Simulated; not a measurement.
# Rb2GeF6: a trial structure relaxed, part 3 of 4

Aim: relax Rb2GeF6 from this start, structure reported for this formula (P-3m1, No. 164), and see where it ends.

DFT PBE, scalar-relativistic, plane waves, PAW. Earlier steps stand in the parts before.

## 4. Full relaxation

Contents of input.yaml:

```yaml
crystal:
  lattice:
    - [5.962362234, 0.0, 0.0]
    - [-2.981181117, 5.1635571612, 0.0]
    - [0.0, 0.0, 4.9465310199]
  atoms:
    - { symbol: Rb, position: [0.3333333333, 0.6666666667, 0.7034517236] }
    - { symbol: Rb, position: [0.6666666667, 0.3333333333, 0.2965482764] }
    - { symbol: Ge, position: [0.0, 0.0, 0.0] }
    - { symbol: F, position: [0.1470248234, 0.8529751766, 0.2090980975] }
    - { symbol: F, position: [0.1470248234, 0.2940496467, 0.2090980975] }
    - { symbol: F, position: [0.7059503533, 0.8529751766, 0.2090980975] }
    - { symbol: F, position: [0.8529751766, 0.1470248234, 0.7909019025] }
    - { symbol: F, position: [0.2940496467, 0.1470248234, 0.7909019025] }
    - { symbol: F, position: [0.8529751766, 0.7059503533, 0.7909019025] }
basis:
  ecutwfc: 420
kpoints:
  mp_grid: { grid: [6, 6, 6] }
hamiltonian:
  xc: pbe
scf:
  occupations: { method: gaussian, width: 0.02 }
output:
  forces: true
  stress: true
  eigenvalues: true
relax:
  adjacent_minimum: "off"
  f_tol: 0.01
  max_steps: 80
  cell: { stress_tol: 0.05 }
```

The run is started by

```console
> dft run input.yaml --threads 1 --pin off --max-ram 2560MiB --backend cpu --events-out ev --progress --plain --runs-dir out
```

Output:

```text
Warning: RAYON_NUM_THREADS=1 ignored (pool sized by the plan → 1); use --threads N
Engine: dft, x86_64-unknown-linux-gnu
Pseudopotentials: kind: paw
Pseudopotential: Rb, paw, valence charge 9, recommended cutoff 420 eV (normal), Rb.paw
Pseudopotential: Ge, paw, valence charge 14, recommended cutoff 420 eV (normal), Ge.paw
Pseudopotential: F, paw, valence charge 7, recommended cutoff 420 eV (normal), F.paw
Functional definition: PBE
  parameter kappa = 0.804
  parameter beta = 0.06672455060314922
  exchange = pbe_x(kappa = kappa, mu = beta*pi^2/3)
  correlation = pbe_c(beta = beta)
Crystal: 9 atoms, lattice volume = 152.289 Å³
Basis set: ecut = 420 eV, 2981 PW (Γ), exchange–correlation on 80×80×72 points (8 copies of the dense FFT grid, shifted against one another)
Bands: 46, of which v1, the nominal top of the filled ones, is band 37 counted from 1 (36 counted from 0)
Symmetry: 12 space group operations
Space group: P-3m1 (ITA 164), of the structure as read, at distance tolerance 5.3e-5 Å
k-points: 34 of 216
Non-local potential: Rb, projectors of the file, l = 0: 3, l = 1: 2, l = 2: 2
Non-local potential: Ge, projectors of the file, l = 0: 2, l = 1: 2, l = 2: 3, l = 3: 1
Non-local potential: F, projectors of the file, l = 0: 2, l = 1: 2, l = 2: 1
PAW form: soft (Blöchl's): semilocal exchange-correlation on the pseudo side does not see the compensation charge
PAW one-centre angular grid: Rb, 110 points (default); XC on 64 Gauss nodes
PAW one-centre angular grid: Ge, 590 points (default); XC on 64 Gauss nodes
PAW one-centre angular grid: F, 110 points (default); XC on 64 Gauss nodes
Initial density: superposition of atomic densities (neutral atoms: chi_scale 0, normalization atom), corrected by the library's trained network
Initial wavefunctions: pseudopotential atomic-orbital guess
Functional: x = pbe(κ = 0.804, μ = 0.2195149727645171), c = pbe(β = 0.06672455060314922)
SCF iter   1: F=—  HF=-15687.902461 eV  |F-HF|=—  |Δ(HF+E_count)|=         —  Δρ=7.70e-4  dr2=4.59e-4  ethr=1.77e-3  ⟨swp⟩=7.6  Hψ=6761  notcnv=0  defer=4
preconditioner: auto → Resta (q_TF=auto, 2.419 Å⁻¹)  ε∞=2.7  [insulator: Δε(μ)=5.856 eV  Ē_g=19.655 eV  σ=0.020 eV  W_gap=1.00  n_scr=26 (ndim 8)  ℏωp=25.9 eV  f_vac=0.143  D(μ)=0.00/eV (n_scr^D=0)  ε∞_Penn≈2.7]
SCF iter   2: F=—  HF=-15687.905340 eV  |F-HF|=—  |Δ(HF+E_count)|=   2.88e-3  Δρ=4.54e-4  dr2=1.49e-4  ethr=6.21e-7  ⟨swp⟩=3.2  Hψ=4135  notcnv=0  defer=63
SCF iter   3: F=—  HF=-15687.905441 eV  |F-HF|=—  |Δ(HF+E_count)|=   1.02e-4  Δρ=2.11e-4  dr2=3.20e-5  ethr=2.01e-7  ⟨swp⟩=2.0  Hψ=2085  notcnv=0  defer=63
SCF iter   4: F=—  HF=-15687.905579 eV  |F-HF|=—  |Δ(HF+E_count)|=   1.38e-4  Δρ=5.37e-5  dr2=3.67e-6  ethr=4.33e-8  ⟨swp⟩=2.0  Hψ=2550  notcnv=0  defer=63
SCF iter   5: F=—  HF=-15687.905581 eV  |F-HF|=—  |Δ(HF+E_count)|=   1.37e-6  Δρ=2.78e-5  dr2=9.19e-7  ethr=4.96e-9  ⟨swp⟩=2.0  Hψ=2504  notcnv=0  defer=63
SCF iter   6: F=—  HF=-15687.905581 eV  |F-HF|=—  |Δ(HF+E_count)|=   3.85e-7  Δρ=1.06e-5  dr2=1.01e-7  ethr=1.24e-9  ⟨swp⟩=2.0  Hψ=2587  notcnv=0  defer=63
SCF iter   7: F=-15687.905581 eV  HF=-15687.905581 eV  |F-HF|=1.31e-9  |Δ(HF+E_count)|=   1.36e-7  Δρ=1.35e-6  dr2=1.97e-9  ethr=1.35e-10  ⟨swp⟩=10.1  Hψ=6410  notcnv=0
SCF 1 converged in 7 iterations: F = -15687.905581 eV  dr2 = 1.97e-9
relax step   1: F+E_penalty+E_count = -15687.90558132 eV  Δ(F+E_penalty+E_count) = +0.000e0 eV  max|allowed force component| = 6.735e-3 eV/Å  Δτ_max = 0.0000 Å  P = +0.227 GPa  Ω = 152.289 Å³  (7 SCF iters, dr2 threshold 1.00e-7 eV, accepted)
Crystal: 9 atoms, lattice volume = 154.040 Å³
Initial density: handed on by an earlier stage of this run
Initial wavefunctions: those handed on with the density
iter 1 solved again at ethr=2.44e-6 eV; its pass at ethr=3.10e-3 eV (dr2=1.80e-3 eV) is discarded
SCF iter   1: F=—  HF=-15687.901671 eV  |F-HF|=—  |Δ(HF+E_count)|=         —  Δρ=1.77e-3  dr2=1.81e-3  ethr=2.44e-6  ⟨swp⟩=2.6  Hψ=6941  notcnv=0
preconditioner: auto → Resta (q_TF=auto, 2.414 Å⁻¹)  ε∞=2.7  [insulator: Δε(μ)=5.850 eV  Ē_g=19.613 eV  σ=0.020 eV  W_gap=1.00  n_scr=26 (ndim 8)  ℏωp=25.7 eV  f_vac=0.150  D(μ)=0.00/eV (n_scr^D=0)  ε∞_Penn≈2.7]
SCF iter   2: F=—  HF=-15687.901280 eV  |F-HF|=—  |Δ(HF+E_count)|=   3.92e-4  Δρ=8.51e-4  dr2=3.75e-4  ethr=2.44e-6  ⟨swp⟩=2.1  Hψ=2700  notcnv=0
SCF iter   3: F=—  HF=-15687.901207 eV  |F-HF|=—  |Δ(HF+E_count)|=   7.28e-5  Δρ=3.13e-4  dr2=8.80e-5  ethr=5.06e-7  ⟨swp⟩=2.9  Hψ=2883  notcnv=0
SCF iter   4: F=—  HF=-15687.901231 eV  |F-HF|=—  |Δ(HF+E_count)|=   2.40e-5  Δρ=5.73e-5  dr2=4.98e-6  ethr=1.19e-7  ⟨swp⟩=2.0  Hψ=2585  notcnv=0
SCF iter   5: F=-15687.901232 eV  HF=-15687.901232 eV  |F-HF|=7.54e-8  |Δ(HF+E_count)|=   5.32e-7  Δρ=9.77e-6  dr2=1.23e-7  ethr=2.82e-10  ⟨swp⟩=6.6  Hψ=9196  notcnv=0
SCF 2 converged in 5 iterations: F = -15687.901232 eV  dr2 = 1.23e-7
relax step   2: F+E_penalty+E_count = -15687.90123160 eV  Δ(F+E_penalty+E_count) = +4.350e-3 eV  max|allowed force component| = 1.291e-2 eV/Å  Δτ_max = 0.0079 Å  P = -0.049 GPa  Ω = 154.040 Å³  energy of the carried Pulay correction = -5.189e-3 eV  (5 SCF iters, dr2 threshold 2.08e-7 eV, accepted)
Crystal: 9 atoms, lattice volume = 153.583 Å³
iter 1 solved again at ethr=3.33e-7 eV; its pass at ethr=3.10e-3 eV (dr2=2.47e-4 eV) is discarded
SCF iter   1: F=—  HF=-15687.902844 eV  |F-HF|=—  |Δ(HF+E_count)|=         —  Δρ=5.65e-4  dr2=2.78e-4  ethr=3.33e-7  ⟨swp⟩=2.6  Hψ=6413  notcnv=0
preconditioner: auto → Resta (q_TF=auto, 2.416 Å⁻¹)  ε∞=2.7  [insulator: Δε(μ)=5.829 eV  Ē_g=19.619 eV  σ=0.020 eV  W_gap=1.00  n_scr=26 (ndim 8)  ℏωp=25.8 eV  f_vac=0.149  D(μ)=0.00/eV (n_scr^D=0)  ε∞_Penn≈2.7]
SCF iter   2: F=—  HF=-15687.902775 eV  |F-HF|=—  |Δ(HF+E_count)|=   6.83e-5  Δρ=2.66e-4  dr2=4.78e-5  ethr=3.33e-7  ⟨swp⟩=2.0  Hψ=2219  notcnv=0
SCF iter   3: F=—  HF=-15687.902805 eV  |F-HF|=—  |Δ(HF+E_count)|=   2.98e-5  Δρ=9.64e-5  dr2=8.60e-6  ethr=6.46e-8  ⟨swp⟩=2.4  Hψ=2873  notcnv=0
SCF iter   4: F=—  HF=-15687.902804 eV  |F-HF|=—  |Δ(HF+E_count)|=   6.39e-7  Δρ=2.01e-5  dr2=7.02e-7  ethr=1.16e-8  ⟨swp⟩=2.0  Hψ=2556  notcnv=0
SCF iter   5: F=—  HF=-15687.902804 eV  |F-HF|=—  |Δ(HF+E_count)|=   3.02e-8  Δρ=5.61e-6  dr2=3.08e-8  ethr=9.49e-10  ⟨swp⟩=2.5  Hψ=2533  notcnv=0
SCF iter   6: F=-15687.902804 eV  HF=-15687.902804 eV  |F-HF|=7.15e-10  |Δ(HF+E_count)|=   6.83e-9  Δρ=2.31e-6  dr2=4.07e-9  ethr=2.38e-11  ⟨swp⟩=6.4  Hψ=6817  notcnv=0
SCF 3 converged in 6 iterations: F = -15687.902804 eV  dr2 = 4.07e-9
relax step   3: F+E_penalty+E_count = -15687.90280436 eV  Δ(F+E_penalty+E_count) = -1.573e-3 eV  max|allowed force component| = 3.486e-3 eV/Å  Δτ_max = 0.0031 Å  P = +0.011 GPa  Ω = 153.583 Å³  energy of the carried Pulay correction = -3.850e-3 eV  (6 SCF iters, dr2 threshold 1.76e-8 eV, accepted)
Initial wavefunctions: pseudopotential atomic-orbital guess (no wavefunctions were taken with the density)
iter 1 solved again at ethr=1.42e-7 eV; its pass at ethr=3.10e-3 eV (dr2=1.05e-4 eV) is discarded
SCF iter   1: F=—  HF=-15687.904021 eV  |F-HF|=—  |Δ(HF+E_count)|=         —  Δρ=2.40e-4  dr2=3.34e-6  ethr=1.42e-7  ⟨swp⟩=3.7  Hψ=11275  notcnv=0
preconditioner: auto → Resta (q_TF=auto, 2.416 Å⁻¹)  ε∞=2.7  [insulator: Δε(μ)=5.835 eV  Ē_g=19.620 eV  σ=0.020 eV  W_gap=1.00  n_scr=26 (ndim 8)  ℏωp=25.8 eV  f_vac=0.149  D(μ)=0.00/eV (n_scr^D=0)  ε∞_Penn≈2.7]
SCF iter   2: F=—  HF=-15687.906071 eV  |F-HF|=—  |Δ(HF+E_count)|=   2.05e-3  Δρ=1.19e-4  dr2=8.83e-7  ethr=4.51e-9  ⟨swp⟩=2.0  Hψ=2655  notcnv=0
SCF iter   3: F=—  HF=-15687.906691 eV  |F-HF|=—  |Δ(HF+E_count)|=   6.20e-4  Δρ=4.15e-5  dr2=9.75e-8  ethr=1.19e-9  ⟨swp⟩=2.0  Hψ=2356  notcnv=0
SCF iter   4: F=—  HF=-15687.906773 eV  |F-HF|=—  |Δ(HF+E_count)|=   8.16e-5  Δρ=1.35e-6  dr2=1.21e-9  ethr=1.32e-10  ⟨swp⟩=2.0  Hψ=2822  notcnv=0
SCF iter   5: F=—  HF=-15687.906773 eV  |F-HF|=—  |Δ(HF+E_count)|=   2.93e-9  Δρ=3.71e-7  dr2=1.87e-10  ethr=1.00e-12  ⟨swp⟩=6.0  Hψ=7100  notcnv=0
SCF iter   6: F=-15687.906773 eV  HF=-15687.906773 eV  |F-HF|=2.09e-10  |Δ(HF+E_count)|=   1.04e-9  Δρ=1.46e-7  dr2=3.50e-11  ethr=1.00e-12  ⟨swp⟩=4.1  Hψ=5004  notcnv=0
SCF 4 converged in 6 iterations: F = -15687.906773 eV  dr2 = 3.50e-11
relax step   4: F+E_penalty+E_count = -15687.90677288 eV  Δ(F+E_penalty+E_count) = -3.969e-3 eV  max|allowed force component| = 3.462e-3 eV/Å  Δτ_max = 0.0000 Å  P = +0.067 GPa  Ω = 153.583 Å³  stress off target by 1.14e-1 GPa  SCF on the basis re-selected at this cell (its energy is not comparable with the rows above)  (6 SCF iters)
basis re-selected at this cell: Δ(F+E_penalty+E_count) = -3.969e-3 eV, ΔP = +0.057 GPa vs the last step (what re-selecting the basis moved, of the pressure what is left beyond the Pulay correction that the steps carried, after the strain that the cell walked since its last selection, with what the two solves' SCF thresholds leave and, on support functions, any second-order correction that the steps lacked; it is no measure of the basis error at this ecutwfc). This SCF's stress stands 1.14e-1 GPa from its target on what of the cell is left free (relax.cell.stress_tol is 5.00e-2 GPa) and its largest allowed force component is 3.46e-3 eV/Å (relax.f_tol is 1.00e-2 eV/Å): not within both, so this SCF does not close the relaxation
Crystal: 9 atoms, lattice volume = 153.930 Å³
iter 1 solved again at ethr=1.88e-7 eV; its pass at ethr=3.10e-3 eV (dr2=1.39e-4 eV) is discarded
SCF iter   1: F=—  HF=-15687.905858 eV  |F-HF|=—  |Δ(HF+E_count)|=         —  Δρ=3.48e-4  dr2=1.40e-4  ethr=1.88e-7  ⟨swp⟩=3.1  Hψ=7029  notcnv=0
preconditioner: auto → Resta (q_TF=auto, 2.415 Å⁻¹)  ε∞=2.7  [insulator: Δε(μ)=5.831 eV  Ē_g=19.613 eV  σ=0.020 eV  W_gap=1.00  n_scr=26 (ndim 8)  ℏωp=25.7 eV  f_vac=0.151  D(μ)=0.00/eV (n_scr^D=0)  ε∞_Penn≈2.7]
SCF iter   2: F=—  HF=-15687.905823 eV  |F-HF|=—  |Δ(HF+E_count)|=   3.49e-5  Δρ=1.66e-4  dr2=3.25e-5  ethr=1.88e-7  ⟨swp⟩=2.9  Hψ=2741  notcnv=0
SCF iter   3: F=—  HF=-15687.905849 eV  |F-HF|=—  |Δ(HF+E_count)|=   2.65e-5  Δρ=6.16e-5  dr2=4.82e-6  ethr=4.40e-8  ⟨swp⟩=3.0  Hψ=3194  notcnv=0
SCF iter   4: F=—  HF=-15687.905850 eV  |F-HF|=—  |Δ(HF+E_count)|=   8.45e-7  Δρ=1.79e-5  dr2=5.41e-7  ethr=6.52e-9  ⟨swp⟩=2.0  Hψ=2822  notcnv=0
SCF iter   5: F=-15687.905850 eV  HF=-15687.905850 eV  |F-HF|=1.74e-8  |Δ(HF+E_count)|=   5.50e-9  Δρ=3.81e-6  dr2=2.18e-8  ethr=4.39e-11  ⟨swp⟩=5.5  Hψ=8498  notcnv=0
SCF 5 converged in 5 iterations: F = -15687.905850 eV  dr2 = 2.18e-8
relax step   5: F+E_penalty+E_count = -15687.90585031 eV  Δ(F+E_penalty+E_count) = +9.226e-4 eV  max|allowed force component| = 1.604e-3 eV/Å  Δτ_max = 0.0030 Å  P = +0.008 GPa  Ω = 153.930 Å³  energy of the carried Pulay correction = -1.049e-3 eV  (5 SCF iters, dr2 threshold 3.25e-8 eV, accepted)
iter 1 solved again at ethr=1.27e-7 eV; its pass at ethr=3.10e-3 eV (dr2=9.39e-5 eV) is discarded
SCF iter   1: F=—  HF=-15687.906833 eV  |F-HF|=—  |Δ(HF+E_count)|=         —  Δρ=2.38e-5  dr2=1.37e-7  ethr=1.27e-7  ⟨swp⟩=3.8  Hψ=11333  notcnv=0
preconditioner: auto → Resta (q_TF=auto, 2.415 Å⁻¹)  ε∞=2.7  [insulator: Δε(μ)=5.827 eV  Ē_g=19.611 eV  σ=0.020 eV  W_gap=1.00  n_scr=26 (ndim 8)  ℏωp=25.7 eV  f_vac=0.151  D(μ)=0.00/eV (n_scr^D=0)  ε∞_Penn≈2.7]
SCF iter   2: F=—  HF=-15687.906874 eV  |F-HF|=—  |Δ(HF+E_count)|=   4.06e-5  Δρ=1.04e-5  dr2=3.82e-8  ethr=1.86e-10  ⟨swp⟩=2.8  Hψ=2873  notcnv=0
SCF iter   3: F=—  HF=-15687.906874 eV  |F-HF|=—  |Δ(HF+E_count)|=   4.21e-8  Δρ=3.76e-6  dr2=5.82e-9  ethr=5.16e-11  ⟨swp⟩=2.0  Hψ=2716  notcnv=0
SCF iter   4: F=—  HF=-15687.906874 eV  |F-HF|=—  |Δ(HF+E_count)|=   4.46e-9  Δρ=4.09e-7  dr2=4.08e-10  ethr=7.86e-12  ⟨swp⟩=2.0  Hψ=2822  notcnv=0
SCF iter   5: F=-15687.906874 eV  HF=-15687.906874 eV  |F-HF|=6.73e-11  |Δ(HF+E_count)|=  4.11e-10  Δρ=1.76e-7  dr2=6.50e-11  ethr=1.00e-12  ⟨swp⟩=4.9  Hψ=5779  notcnv=0
SCF 6 converged in 5 iterations: F = -15687.906874 eV  dr2 = 6.50e-11
relax step   6: F+E_penalty+E_count = -15687.90687362 eV  Δ(F+E_penalty+E_count) = -1.023e-3 eV  max|allowed force component| = 1.634e-3 eV/Å  Δτ_max = 0.0000 Å  P = +0.016 GPa  Ω = 153.930 Å³  stress off target by 2.82e-2 GPa  SCF on the basis re-selected at this cell (its energy is not comparable with the rows above)  (5 SCF iters)
basis re-selected at this cell: Δ(F+E_penalty+E_count) = -1.023e-3 eV, ΔP = +0.007 GPa vs the last step (what re-selecting the basis moved, of the pressure what is left beyond the Pulay correction that the steps carried, after the strain that the cell walked since its last selection, with what the two solves' SCF thresholds leave and, on support functions, any second-order correction that the steps lacked; it is no measure of the basis error at this ecutwfc). This SCF's stress stands 2.82e-2 GPa from its target on what of the cell is left free (relax.cell.stress_tol is 5.00e-2 GPa) and its largest allowed force component is 1.63e-3 eV/Å (relax.f_tol is 1.00e-2 eV/Å): within both
SCF converged after 5 iterations
Free energy (F): -15687.906874 eV
Harris-Foulkes:  -15687.906874 eV  (|F-HF|=6.73e-11)
Internal energy: -15687.906874 eV  (E = F + TS)
E sigma→0 (E₀):  -15687.906874 eV
Fermi energy:    4.007053 eV
--- Per-component energies (eV) ---
  E_band       = -600.498148
  E_kinetic    = 1737.163450
  E_local      = -8591.824223  (includes V_loc(G=0)·N_el)
  E_nonlocal   = 1212.719157
  E_hartree    = 3395.374366
  E_xc         = -815.618623
  E_vxc        = -952.605954  (∫ρ·V_xc dr)
  E_paw        = -8467.128529  (= ΣΔE_a)
  E_vpaw       = -796.711743  (= ΣTr[D̂ρ^β])
  E_aug_tail   = 0.012359  (compensation charges beyond the density's cutoff)
  E_ewald      = -4158.604831
  E_smearing   = -0.000000  (= −TS)
  E_closure    = -0.000000  (closes the sum)
  Σ components = -15687.906874   (vs F -15687.906874, Δ=0.00e0)
--- Forces (eV/Å), atoms counted from 1 ---
  atom   1  Rb     0.00000000     0.00000000     0.00064016
  atom   2  Rb     0.00000000    -0.00000000    -0.00064016
  atom   3  Ge    -0.00000000     0.00000000     0.00000000
  atom   4  F      0.00037676    -0.00021752    -0.00163387
  atom   5  F     -0.00000000     0.00043505    -0.00163387
  atom   6  F     -0.00037676    -0.00021752    -0.00163387
  atom   7  F     -0.00037676     0.00021752     0.00163387
  atom   8  F      0.00037676     0.00021752     0.00163387
  atom   9  F      0.00000000    -0.00043505     0.00163387
  max |Σ_I F_I| component: 2.82e-18 eV/Å
--- Stress (GPa, compression-positive) ---
        0.009430       0.000000       0.000000
        0.000000       0.009430      -0.000000
        0.000000      -0.000000       0.028181
  P = ⅓ Tr σ = 0.0157 GPa (0.157 kbar)
--- Band table (eV; the first three rows and the last of 34) ---
  k-point 0: bands = ["-21.4756", "-21.4756", "-21.3500", "-21.2586", "-20.8439", "-20.8423", "-20.8423", "-19.7350", "-18.9253", "-18.9253", "-18.8324", "-17.8712", "-17.8712", "-5.6237", "-5.6092", "-5.6092", "-5.3377", "-5.3377", "-5.2974", "-4.9430", "-2.1629", "-2.1163", "-2.1163", "-0.7057", "-0.4032", "-0.4032", "0.0539", "0.0539", "0.3678", "0.3678", "0.3703", "0.5450", "0.5450", "0.7360", "1.0479", "1.0881", "1.0881", "6.9207", "10.6469", "10.7661", "11.8190", "11.8190", "11.8406", "11.8406", "12.5542", "12.5542"]
  k-point 1: bands = ["-21.4762", "-21.4762", "-21.3417", "-21.2619", "-20.8439", "-20.8423", "-20.8423", "-19.7336", "-18.9199", "-18.9199", "-18.8419", "-17.8762", "-17.8762", "-5.6047", "-5.6047", "-5.5928", "-5.3857", "-5.3585", "-5.3585", "-4.8912", "-2.1497", "-2.0906", "-2.0906", "-0.6265", "-0.4393", "-0.4393", "0.0321", "0.0321", "0.3852", "0.4402", "0.4402", "0.5346", "0.5346", "0.5959", "1.0310", "1.0933", "1.0933", "7.1510", "10.3102", "11.2874", "11.2874", "11.3093", "11.9872", "11.9872", "12.9856", "12.9856"]
  k-point 2: bands = ["-21.4774", "-21.4774", "-21.3216", "-21.2721", "-20.8439", "-20.8423", "-20.8423", "-19.7306", "-18.9088", "-18.9088", "-18.8609", "-17.8862", "-17.8862", "-5.5888", "-5.5888", "-5.5508", "-5.4934", "-5.4068", "-5.4068", "-4.8373", "-2.1128", "-2.0390", "-2.0390", "-0.5008", "-0.5008", "-0.4422", "0.0017", "0.0017", "0.2911", "0.4173", "0.5140", "0.5140", "0.5721", "0.5721", "0.9952", "1.0919", "1.0919", "7.6341", "10.1709", "10.9983", "10.9983", "11.6627", "11.6627", "11.8768", "13.1386", "13.7955"]
  k-point 33: bands = ["-21.4813", "-21.4813", "-21.2809", "-21.2809", "-20.8444", "-20.8418", "-20.8418", "-19.7272", "-18.9205", "-18.9205", "-18.8620", "-17.9045", "-17.9045", "-5.5405", "-5.5405", "-5.4871", "-5.3043", "-5.3043", "-5.2906", "-4.9092", "-2.1636", "-2.1636", "-1.9657", "-0.6715", "-0.6715", "-0.1883", "-0.0656", "-0.0656", "0.2264", "0.2601", "0.2601", "0.2722", "0.6211", "0.6211", "0.8586", "1.0067", "1.0067", "8.3181", "11.3340", "11.3340", "11.6120", "11.9353", "11.9353", "12.2780", "12.5397", "13.7640"]
--- Relaxed structure (4 steps of the walk, 4 accepted, 2 SCFs on fresh bases) ---
  F+E_penalty+E_count = -15687.90687362 eV   max|allowed force component| = 1.634e-3 eV/Å   (the final SCF, on the basis selected at the relaxed cell)
  cell:  # Å, volume = 153.9297 Å³
    - [5.970992727867129, 4.020647833200711e-33, 4.105128653054387e-18]
    - [-2.9854963639335645, 5.171031388145076, -2.052564326527192e-18]
    - [3.405721663007464e-18, -2.616475162872352e-33, 4.9853849578094955]
  atoms:
    - { symbol: Rb, position: [0.3333333333333333, 0.6666666666666667, 0.704950975412211] }
    - { symbol: Rb, position: [0.6666666666666667, 0.3333333333333333, 0.295049024587789] }
    - { symbol: Ge, position: [-1.239995642341461e-20, 4.66604336092386e-21, 4.870763271040007e-21] }
    - { symbol: F, position: [0.14683264490210685, 0.8531673550978931, 0.20767904334182988] }
    - { symbol: F, position: [0.1468326449021068, 0.2936652898042136, 0.20767904334182988] }
    - { symbol: F, position: [0.7063347101957864, 0.8531673550978931, 0.20767904334182988] }
    - { symbol: F, position: [0.8531673550978931, 0.1468326449021068, 0.7923209566581702] }
    - { symbol: F, position: [0.29366528980421364, 0.1468326449021068, 0.7923209566581702] }
    - { symbol: F, position: [0.8531673550978931, 0.7063347101957864, 0.7923209566581702] }
```

It took 41 s on 1 thread of Intel Xeon 6975P-C (Granite Rapids), shared host; peak memory 0.56 GiB.

Relaxation path:

| step | energy from step 1 (eV/cell) | largest force component (eV/Å) | pressure (GPa) | volume (Å³) |
| --- | --- | --- | --- | --- |
| 1 | 0.0000 | 0.0067 | 0.23 | 152.29 |
| 2 | 0.0043 | 0.0129 | -0.05 | 154.04 |
| 3 | 0.0028 | 0.0035 | 0.01 | 153.58 |
| 4 | -0.0012 | 0.0035 | 0.07 | 153.58 |
| 5 | -0.0003 | 0.0016 | 0.01 | 153.93 |
| 6 | -0.0013 | 0.0016 | 0.02 | 153.93 |

Step 1 is the start. Steps 4, 6 each repeat the geometry before them on a plane-wave basis chosen anew, so the energy can jump there without any move. The walk judges its steps with a correction for the finite basis (Pulay term) that this column leaves out, so accepted steps can climb here and lower ones be refused.

|  | before | after | change |
| --- | --- | --- | --- |
| a (Å) | 5.962 | 5.971 | +0.1 % |
| b (Å) | 5.962 | 5.971 | +0.1 % |
| c (Å) | 4.947 | 4.985 | +0.8 % |
| volume (Å³/atom) | 16.92 | 17.10 | +1.1 % |
| shortest distance (Å) | 1.837 | 1.838 | 0.0 % |
| space group (0.01 Å) | P-3m1 | P-3m1 | same |

The run keeps the 12 symmetry operations of the start, so it could not have lowered the symmetry.

(Part 3 of 4 ends here.)
